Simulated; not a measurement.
# GeH3O (doublet): PBE, revPBE, r2SCAN, PBE0, B3LYP, BHLYP over vertical spin and charge gaps and displaced geometries, cc-pVDZ

Aim: run GeH3O (doublet) with these functionals over vertical spin and charge gaps and displaced geometries, and hold them against the top wave-function level at the same points.

Program: an electronic-structure code, Gaussian basis. Level of theory: cc-pVDZ, all electrons in the functionals. These are calculated values, not measurements.

The runs, in order: PBE, revPBE, r2SCAN, PBE0, B3LYP, BHLYP, at charge 0, doublet; charge 0, quartet; charge 1, singlet; charge 1, triplet; displaced geometry v1; displaced geometry v2 (not every functional at every point).

16 further runs of the same task are left out: 1 for a known fault of the program, 3 that didn't finish, 12 set aside as unsound or not needed.

### Step 1. The system

The geometry is a PBE0/def2-TZVP stationary point (not a proven minimum). No spin-orbit coupling is included. The filled d shell of Ge may be among the frozen orbitals whatever the setting's name suggests; the logs give the count.

5 atoms, charge 0, spin multiplicity 2.

Atoms are counted from 1 here; the program's logs count them from 0.

Bond lengths: Ge1–O2 1.795 Å, Ge1–H3 1.537 Å, Ge1–H4 1.536 Å, Ge1–H5 1.536 Å. Angles: O2–Ge1–H3 102.4°, O2–Ge1–H4 109.6°, O2–Ge1–H5 109.6°, H3–Ge1–H4 111.6°, H3–Ge1–H5 111.6°, H4–Ge1–H5 111.5°.

Geometry (Å):

```xyz
5
GeH3O
Ge    0.0016    0.0000    0.2983
O    -0.0156    0.0000   -1.4965
H     1.5062    0.0001    0.6139
H    -0.6865    1.2702    0.8212
H    -0.6863   -1.2703    0.8212
```

No dispersion term is added. B3LYP takes the VWN-RPA correlation.

The geometry shown and the zero of energy belong to the point charge 0, doublet. The yardstick, UCCSDT(Q), and other wave-function levels (R restricted, U unrestricted, valence and pair active spaces) come from earlier runs.

### Step 2. PBE, charge 0, doublet

Contents of in.yaml:

```yaml
crystal:
  periodic: [false, false, false]
  atoms:
    - {symbol: Ge, position_ang: [0.001596, 0.000000, 0.298312]}
    - {symbol: O, position_ang: [-0.015648, -0.000001, -1.496535]}
    - {symbol: H, position_ang: [1.506240, 0.000114, 0.613871]}
    - {symbol: H, position_ang: [-0.686530, 1.270175, 0.821236]}
    - {symbol: H, position_ang: [-0.686338, -1.270279, 0.821236]}
basis:
  gaussian: {orbitals: cc-pVDZ}
magnetization: {spin_polarized: true, initial_magnetization: 1}
hamiltonian: {xc: {name: PBE}}
output: {orbitals: {seedname: orbitals}}
```

On the command line:

```bash
> dft run in.yaml --threads 1 --pin off --events-out ev --progress --plain --max-ram 2393MiB
```

The program printed, shortened:

```text
Functional definition: PBE
  name "PBE"
  cite "Perdew, Burke & Ernzerhof, Phys. Rev. Lett. 77, 3865 (1996) doi:10.1103/PhysRevLett.77.3865"
  parent pbe
[...]
684 factors; their error is unknown
[...]
mean field -58600.04804641 eV, -2153.5120451665 hartree, gradient 4.1e-6 eV, S^2 0.752898; 4 other end points of the search recorded, 0 dependent functions left out
reference -58600.04807561 eV, -2153.5120462395 hartree; 22, 21 occupied and 34, 35 virtual orbitals, 684 factors
Total energy: -58600.04807561 eV, -2153.5120462395 hartree
```

Wall time 2.7 s (1 thread of Intel Xeon 6975P-C, shared host).

From the report: ⟨S²⟩ of the determinant 0.753 (pure doublet: 0.75).

### Step 3. PBE, charge 0, quartet

Changes to in.yaml since step 2:

```diff
@@ -10,3 +10,3 @@
   gaussian: {orbitals: cc-pVDZ}
-magnetization: {spin_polarized: true, initial_magnetization: 1}
+magnetization: {spin_polarized: true, initial_magnetization: 3}
 hamiltonian: {xc: {name: PBE}}
```

The command is unchanged.

The program printed, shortened:

```text
Functional definition: PBE
  name "PBE"
  cite "Perdew, Burke & Ernzerhof, Phys. Rev. Lett. 77, 3865 (1996) doi:10.1103/PhysRevLett.77.3865"
  parent pbe
[...]
684 factors; their error is unknown
[...]
mean field -58594.21015955 eV, -2153.2975067815 hartree, gradient 6.1e-6 eV, S^2 3.755205; 2 other end points of the search recorded, 0 dependent functions left out
reference -58594.21019281 eV, -2153.2975080035 hartree; 23, 20 occupied and 33, 36 virtual orbitals, 684 factors
Total energy: -58594.21019281 eV, -2153.2975080035 hartree
```

Wall time 1.6 s (1 thread of Intel Xeon 6975P-C, shared host).

From the report: ⟨S²⟩ of the determinant 3.755 (pure quartet: 3.75).

From charge 0, doublet: +563.3 kJ/mol.

### Step 4. PBE, charge 1, singlet

Changes to in.yaml since step 3:

```diff
@@ -10,3 +10,4 @@
   gaussian: {orbitals: cc-pVDZ}
-magnetization: {spin_polarized: true, initial_magnetization: 3}
+total_charge: 1
+magnetization: {spin_polarized: true, initial_magnetization: 0}
 hamiltonian: {xc: {name: PBE}}
```

The command is unchanged.

The program printed, shortened:

```text
Functional definition: PBE
  name "PBE"
  cite "Perdew, Burke & Ernzerhof, Phys. Rev. Lett. 77, 3865 (1996) doi:10.1103/PhysRevLett.77.3865"
  parent pbe
[...]
684 factors; their error is unknown
[...]
mean field -58589.38144498 eV, -2153.1200547939 hartree, gradient 7.3e-6 eV, S^2 1.005056; 17 other end points of the search recorded, 0 dependent functions left out
reference -58589.38147254 eV, -2153.1200558068 hartree; 21, 21 occupied and 35, 35 virtual orbitals, 684 factors
Total energy: -58589.38147254 eV, -2153.1200558068 hartree
```

Wall time 9.5 s (1 thread of Intel Xeon 6975P-C, shared host).

From the report: ⟨S²⟩ of the determinant 1.005 (pure singlet: 0.00). The determinant is far from a pure spin state, so its energy mixes those of several spin states (harmless only where they are near-degenerate, as at dissociation).

From charge 0, doublet: +1029.2 kJ/mol.

### Step 5. PBE, charge 1, triplet

Changes to in.yaml since step 4:

```diff
@@ -11,3 +11,3 @@
 total_charge: 1
-magnetization: {spin_polarized: true, initial_magnetization: 0}
+magnetization: {spin_polarized: true, initial_magnetization: 2}
 hamiltonian: {xc: {name: PBE}}
```

Launched as before.

The program printed, shortened:

```text
Functional definition: PBE
  name "PBE"
  cite "Perdew, Burke & Ernzerhof, Phys. Rev. Lett. 77, 3865 (1996) doi:10.1103/PhysRevLett.77.3865"
  parent pbe
[...]
684 factors; their error is unknown
[...]
mean field -58589.80226669 eV, -2153.1355197066 hartree, gradient 5.7e-5 eV, S^2 2.009797; 0 other end points of the search recorded, 0 dependent functions left out
reference -58589.80229438 eV, -2153.1355207240 hartree; 22, 20 occupied and 34, 36 virtual orbitals, 684 factors
Total energy: -58589.80229438 eV, -2153.1355207240 hartree
```

Wall time 0.78 s (1 thread of Intel Xeon 6975P-C, shared host).

From the report: ⟨S²⟩ of the determinant 2.010 (pure triplet: 2.00).

From charge 0, doublet: +988.6 kJ/mol.

### Step 6. PBE, displaced geometry v1

Contents of in.yaml:

```yaml
crystal:
  periodic: [false, false, false]
  atoms:
    - {symbol: Ge, position_ang: [0.002913, 0.002597, 0.301943]}
    - {symbol: O, position_ang: [-0.015164, -0.013546, -1.504057]}
    - {symbol: H, position_ang: [1.554688, 0.045879, 0.563736]}
    - {symbol: H, position_ang: [-0.740859, 1.253125, 0.800904]}
    - {symbol: H, position_ang: [-0.783051, -1.271149, 0.749414]}
basis:
  gaussian: {orbitals: cc-pVDZ}
magnetization: {spin_polarized: true, initial_magnetization: 1}
hamiltonian: {xc: {name: PBE}}
output: {orbitals: {seedname: orbitals}}
```

The command is unchanged.

The program printed, shortened:

```text
Functional definition: PBE
  name "PBE"
  cite "Perdew, Burke & Ernzerhof, Phys. Rev. Lett. 77, 3865 (1996) doi:10.1103/PhysRevLett.77.3865"
  parent pbe
[...]
684 factors; their error is unknown
[...]
mean field -58600.01287129 eV, -2153.5107525046 hartree, gradient 7.8e-6 eV, S^2 0.752865; 3 other end points of the search recorded, 0 dependent functions left out
reference -58600.01290035 eV, -2153.5107535727 hartree; 22, 21 occupied and 34, 35 virtual orbitals, 684 factors
Total energy: -58600.01290035 eV, -2153.5107535727 hartree
```

Run time: 2.6 s. Hardware: 1 thread of Intel Xeon 6975P-C, shared host.

From the report: ⟨S²⟩ of the determinant 0.753 (pure doublet: 0.75).

From charge 0, doublet: +3.4 kJ/mol.

### Step 7. PBE, displaced geometry v2

Contents of in.yaml:

```yaml
crystal:
  periodic: [false, false, false]
  atoms:
    - {symbol: Ge, position_ang: [0.032591, 0.000758, 0.296907]}
    - {symbol: O, position_ang: [-0.149527, 0.009130, -1.486347]}
    - {symbol: H, position_ang: [1.448981, -0.023178, 0.615879]}
    - {symbol: H, position_ang: [-0.660680, 1.191613, 0.841458]}
    - {symbol: H, position_ang: [-0.763547, -1.367974, 0.738575]}
basis:
  gaussian: {orbitals: cc-pVDZ}
magnetization: {spin_polarized: true, initial_magnetization: 1}
hamiltonian: {xc: {name: PBE}}
output: {orbitals: {seedname: orbitals}}
```

Same command.

The program printed, shortened:

```text
Functional definition: PBE
  name "PBE"
  cite "Perdew, Burke & Ernzerhof, Phys. Rev. Lett. 77, 3865 (1996) doi:10.1103/PhysRevLett.77.3865"
  parent pbe
[...]
684 factors; their error is unknown
[...]
mean field -58599.85434076 eV, -2153.5049266149 hartree, gradient 7.3e-6 eV, S^2 0.753245; 3 other end points of the search recorded, 0 dependent functions left out
reference -58599.85436984 eV, -2153.5049276839 hartree; 22, 21 occupied and 34, 35 virtual orbitals, 684 factors
Total energy: -58599.85436984 eV, -2153.5049276839 hartree
```

Run time: 3.6 s. Hardware: 1 thread of Intel Xeon 6975P-C, shared host.

From the report: ⟨S²⟩ of the determinant 0.753 (pure doublet: 0.75).

From charge 0, doublet: +18.7 kJ/mol.

### Step 8. revPBE, charge 0, doublet

Contents of in.yaml:

```yaml
crystal:
  periodic: [false, false, false]
  atoms:
    - {symbol: Ge, position_ang: [0.001596, 0.000000, 0.298312]}
    - {symbol: O, position_ang: [-0.015648, -0.000001, -1.496535]}
    - {symbol: H, position_ang: [1.506240, 0.000114, 0.613871]}
    - {symbol: H, position_ang: [-0.686530, 1.270175, 0.821236]}
    - {symbol: H, position_ang: [-0.686338, -1.270279, 0.821236]}
basis:
  gaussian: {orbitals: cc-pVDZ}
magnetization: {spin_polarized: true, initial_magnetization: 1}
hamiltonian: {xc: {name: revPBE}}
```

Same command.

The program printed, shortened:

```text
Functional definition: revPBE
  name "revPBE"
  cite "Zhang & Yang, Phys. Rev. Lett. 80, 890 (1998) doi:10.1103/PhysRevLett.80.890"
  cite "Perdew, Burke & Ernzerhof, Phys. Rev. Lett. 77, 3865 (1996) doi:10.1103/PhysRevLett.77.3865"
[...]
684 factors; their error is unknown
[...]
mean field -58606.02886651 eV, -2153.7318362513 hartree, gradient 4.3e-6 eV, S^2 0.752978; 4 other end points of the search recorded, 0 dependent functions left out
reference -58606.02890272 eV, -2153.7318375816 hartree; 22, 21 occupied and 34, 35 virtual orbitals, 684 factors
Total energy: -58606.02890272 eV, -2153.7318375816 hartree
```

Run time: 2.8 s. Hardware: 1 thread of Intel Xeon 6975P-C, shared host.

From the report: ⟨S²⟩ of the determinant 0.753 (pure doublet: 0.75).

### Step 9. revPBE, charge 0, quartet

Changes to in.yaml since step 8:

```diff
@@ -10,3 +10,3 @@
   gaussian: {orbitals: cc-pVDZ}
-magnetization: {spin_polarized: true, initial_magnetization: 1}
+magnetization: {spin_polarized: true, initial_magnetization: 3}
 hamiltonian: {xc: {name: revPBE}}
```

Launched as before.

The program printed, shortened:

```text
Functional definition: revPBE
  name "revPBE"
  cite "Zhang & Yang, Phys. Rev. Lett. 80, 890 (1998) doi:10.1103/PhysRevLett.80.890"
  cite "Perdew, Burke & Ernzerhof, Phys. Rev. Lett. 77, 3865 (1996) doi:10.1103/PhysRevLett.77.3865"
[...]
684 factors; their error is unknown
[...]
mean field -58600.14317933 eV, -2153.5155412366 hartree, gradient 6.7e-6 eV, S^2 3.755210; 2 other end points of the search recorded, 0 dependent functions left out
reference -58600.14322064 eV, -2153.5155427549 hartree; 23, 20 occupied and 33, 36 virtual orbitals, 684 factors
Total energy: -58600.14322064 eV, -2153.5155427549 hartree
```

Run time: 1.6 s. Hardware: 1 thread of Intel Xeon 6975P-C, shared host.

From the report: ⟨S²⟩ of the determinant 3.755 (pure quartet: 3.75).

From charge 0, doublet: +567.9 kJ/mol.

### Step 10. revPBE, charge 1, singlet

Changes to in.yaml since step 9:

```diff
@@ -10,3 +10,4 @@
   gaussian: {orbitals: cc-pVDZ}
-magnetization: {spin_polarized: true, initial_magnetization: 3}
+total_charge: 1
+magnetization: {spin_polarized: true, initial_magnetization: 0}
 hamiltonian: {xc: {name: revPBE}}
```

The command is unchanged.

The program printed, shortened:

```text
Functional definition: revPBE
  name "revPBE"
  cite "Zhang & Yang, Phys. Rev. Lett. 80, 890 (1998) doi:10.1103/PhysRevLett.80.890"
  cite "Perdew, Burke & Ernzerhof, Phys. Rev. Lett. 77, 3865 (1996) doi:10.1103/PhysRevLett.77.3865"
[...]
684 factors; their error is unknown
[...]
mean field -58595.37731040 eV, -2153.3403987840 hartree, gradient 3.4e-6 eV, S^2 1.005080; 13 other end points of the search recorded, 0 dependent functions left out
reference -58595.37734459 eV, -2153.3404000404 hartree; 21, 21 occupied and 35, 35 virtual orbitals, 684 factors
Total energy: -58595.37734459 eV, -2153.3404000404 hartree
```

Wall time 9.5 s (1 thread of Intel Xeon 6975P-C, shared host).

From the report: ⟨S²⟩ of the determinant 1.005 (pure singlet: 0.00). The determinant is far from a pure spin state, so its energy mixes those of several spin states (harmless only where they are near-degenerate, as at dissociation).

From charge 0, doublet: +1027.7 kJ/mol.

### Step 11. r2SCAN, charge 0, doublet

Changes to in.yaml since step 10:

```diff
@@ -10,4 +10,3 @@
   gaussian: {orbitals: cc-pVDZ}
-total_charge: 1
-magnetization: {spin_polarized: true, initial_magnetization: 0}
-hamiltonian: {xc: {name: revPBE}}
+magnetization: {spin_polarized: true, initial_magnetization: 1}
+hamiltonian: {xc: {name: r2SCAN}}
```

Launched as before.

The program printed, shortened:

```text
Functional definition: r2SCAN
  name "r2SCAN"
  cite "Furness, Kaplan, Ning, Perdew & Sun, J. Phys. Chem. Lett. 11, 8208 (2020) doi:10.1021/acs.jpclett.0c02405"
  cite "Furness, Kaplan, Ning, Perdew & Sun, J. Phys. Chem. Lett. 11, 9248 (2020) doi:10.1021/acs.jpclett.0c03077"
  parent r2scan
[...]
684 factors; their error is unknown
[...]
mean field -58609.76725249 eV, -2153.8692194018 hartree, gradient 5.9e-6 eV, S^2 0.754836; 4 other end points of the search recorded, 0 dependent functions left out
reference -58609.76726164 eV, -2153.8692197381 hartree; 22, 21 occupied and 34, 35 virtual orbitals, 684 factors
Total energy: -58609.76726164 eV, -2153.8692197381 hartree
```

Run time: 7.5 s. Hardware: 1 thread of Intel Xeon 6975P-C, shared host.

From the report: ⟨S²⟩ of the determinant 0.755 (pure doublet: 0.75).

### Step 12. r2SCAN, charge 0, quartet

Changes to in.yaml since step 11:

```diff
@@ -10,3 +10,4 @@
   gaussian: {orbitals: cc-pVDZ}
-magnetization: {spin_polarized: true, initial_magnetization: 1}
+magnetization: {spin_polarized: true, initial_magnetization: 3}
 hamiltonian: {xc: {name: r2SCAN}}
+output: {forces: true}
```

Same command.

The program printed:

```text
Functional definition: r2SCAN
  name "r2SCAN"
  cite "Furness, Kaplan, Ning, Perdew & Sun, J. Phys. Chem. Lett. 11, 8208 (2020) doi:10.1021/acs.jpclett.0c02405"
  cite "Furness, Kaplan, Ning, Perdew & Sun, J. Phys. Chem. Lett. 11, 9248 (2020) doi:10.1021/acs.jpclett.0c03077"
  parent r2scan
  parameter k0 = 0.174
  parameter k1 = 0.065
  parameter a1 = 4.9479
  exchange = r2scan_x(k0 = k0, k1 = k1, a1 = a1)
  correlation = r2scan_c
684 factors; their error is unknown
mean field evaluation 1: about -58603.1455 eV, gradient 1.0e1 eV
mean field evaluation 2: about -58602.1276 eV, gradient 1.8e1 eV
mean field evaluation 4: about -58603.6381 eV, gradient 2.3e0 eV
mean field evaluation 8: about -58603.6731 eV, gradient 7.0e-2 eV
mean field evaluation 16: about -58603.6573 eV, gradient 2.6e-4 eV
mean field -58603.65734911 eV, -2153.6446845940 hartree, gradient 3.9e-5 eV, S^2 3.760159; 2 other end points of the search recorded, 0 dependent functions left out
the calculation of the forces begins
reference -58603.65736006 eV, -2153.6446849966 hartree; 23, 20 occupied and 33, 36 virtual orbitals, 684 factors
Total energy: -58603.65736006 eV, -2153.6446849966 hartree
Atom 0 at     0.001596     0.000000     0.298312 Å, force    -0.656535    -0.000050     5.248387 eV/Å
Atom 1 at    -0.015648    -0.000001    -1.496535 Å, force     0.401525     0.000031    -5.110891 eV/Å
Atom 2 at     1.506240     0.000114     0.613871 Å, force     0.209322     0.000016    -0.370992 eV/Å
Atom 3 at    -0.686530     1.270175     0.821236 Å, force     0.022839     0.065143     0.116748 eV/Å
Atom 4 at    -0.686338    -1.270279     0.821236 Å, force     0.022849    -0.065140     0.116748 eV/Å
Dipole moment:     0.051745     0.000004    -0.079921 e Å
```

Wall time 2.5 s (1 thread of Intel Xeon 6975P-C, shared host).

From the report: ⟨S²⟩ of the determinant 3.760 (pure quartet: 3.75).

From charge 0, doublet: +589.5 kJ/mol.

### Step 13. r2SCAN, charge 1, singlet

Changes to in.yaml since step 12:

```diff
@@ -10,3 +10,4 @@
   gaussian: {orbitals: cc-pVDZ}
-magnetization: {spin_polarized: true, initial_magnetization: 3}
+total_charge: 1
+magnetization: {spin_polarized: true, initial_magnetization: 0}
 hamiltonian: {xc: {name: r2SCAN}}
```

Same command.

The program printed:

```text
Functional definition: r2SCAN
  name "r2SCAN"
  cite "Furness, Kaplan, Ning, Perdew & Sun, J. Phys. Chem. Lett. 11, 8208 (2020) doi:10.1021/acs.jpclett.0c02405"
  cite "Furness, Kaplan, Ning, Perdew & Sun, J. Phys. Chem. Lett. 11, 9248 (2020) doi:10.1021/acs.jpclett.0c03077"
  parent r2scan
  parameter k0 = 0.174
  parameter k1 = 0.065
  parameter a1 = 4.9479
  exchange = r2scan_x(k0 = k0, k1 = k1, a1 = a1)
  correlation = r2scan_c
684 factors; their error is unknown
mean field evaluation 1: about -58563.1392 eV, gradient 7.8e1 eV
mean field evaluation 2: about -58260.8971 eV, gradient 1.6e2 eV
mean field evaluation 4: about -58590.0795 eV, gradient 3.3e1 eV
mean field evaluation 8: about -58595.9764 eV, gradient 1.4e1 eV
mean field evaluation 16: about -58598.2086 eV, gradient 5.6e0 eV
mean field evaluation 32: about -58598.7835 eV, gradient 7.2e-5 eV
mean field evaluation 64: about -58597.4705 eV, gradient 9.8e-2 eV
mean field evaluation 96: about -58598.7586 eV, gradient 3.7e-1 eV
mean field evaluation 128: about -58597.2437 eV, gradient 8.7e-1 eV
mean field evaluation 160: about -58598.7774 eV, gradient 9.9e-2 eV
mean field -58598.78350038 eV, -2153.4655739569 hartree, gradient 2.2e-8 eV, S^2 1.011088; 12 other end points of the search recorded, 0 dependent functions left out
the calculation of the forces begins
reference -58598.78350960 eV, -2153.4655742957 hartree; 21, 21 occupied and 35, 35 virtual orbitals, 684 factors
Total energy: -58598.78350960 eV, -2153.4655742957 hartree
Atom 0 at     0.001596     0.000000     0.298312 Å, force    -0.305199    -0.000023     0.871124 eV/Å
Atom 1 at    -0.015648    -0.000001    -1.496535 Å, force    -0.002525    -0.000000    -0.359454 eV/Å
Atom 2 at     1.506240     0.000114     0.613871 Å, force     0.586063     0.000044    -0.143351 eV/Å
Atom 3 at    -0.686530     1.270175     0.821236 Å, force    -0.139191     0.292096    -0.184159 eV/Å
Atom 4 at    -0.686338    -1.270279     0.821236 Å, force    -0.139147    -0.292117    -0.184159 eV/Å
Dipole moment:     0.009428     0.000001     0.316995 e Å
```

Run time: 25 s. Hardware: 1 thread of Intel Xeon 6975P-C, shared host.

From the report: ⟨S²⟩ of the determinant 1.011 (pure singlet: 0.00). The determinant is far from a pure spin state, so its energy mixes those of several spin states (harmless only where they are near-degenerate, as at dissociation).

From charge 0, doublet: +1059.8 kJ/mol.

### Step 14. r2SCAN, charge 1, triplet

Changes to in.yaml since step 13:

```diff
@@ -11,4 +11,3 @@
 total_charge: 1
-magnetization: {spin_polarized: true, initial_magnetization: 0}
+magnetization: {spin_polarized: true, initial_magnetization: 2}
 hamiltonian: {xc: {name: r2SCAN}}
-output: {forces: true}
```

The command is unchanged.

The program printed, shortened:

```text
Functional definition: r2SCAN
  name "r2SCAN"
  cite "Furness, Kaplan, Ning, Perdew & Sun, J. Phys. Chem. Lett. 11, 8208 (2020) doi:10.1021/acs.jpclett.0c02405"
  cite "Furness, Kaplan, Ning, Perdew & Sun, J. Phys. Chem. Lett. 11, 9248 (2020) doi:10.1021/acs.jpclett.0c03077"
  parent r2scan
[...]
684 factors; their error is unknown
[...]
mean field -58599.26906352 eV, -2153.4834180732 hartree, gradient 4.2e-5 eV, S^2 2.020811; 2 other end points of the search recorded, 0 dependent functions left out
reference -58599.26907282 eV, -2153.4834184148 hartree; 22, 20 occupied and 34, 36 virtual orbitals, 684 factors
Total energy: -58599.26907282 eV, -2153.4834184148 hartree
```

Run time: 2.1 s. Hardware: 1 thread of Intel Xeon 6975P-C, shared host.

From the report: ⟨S²⟩ of the determinant 2.021 (pure triplet: 2.00).

From charge 0, doublet: +1012.9 kJ/mol.

(Continued in part 2 of 3.)
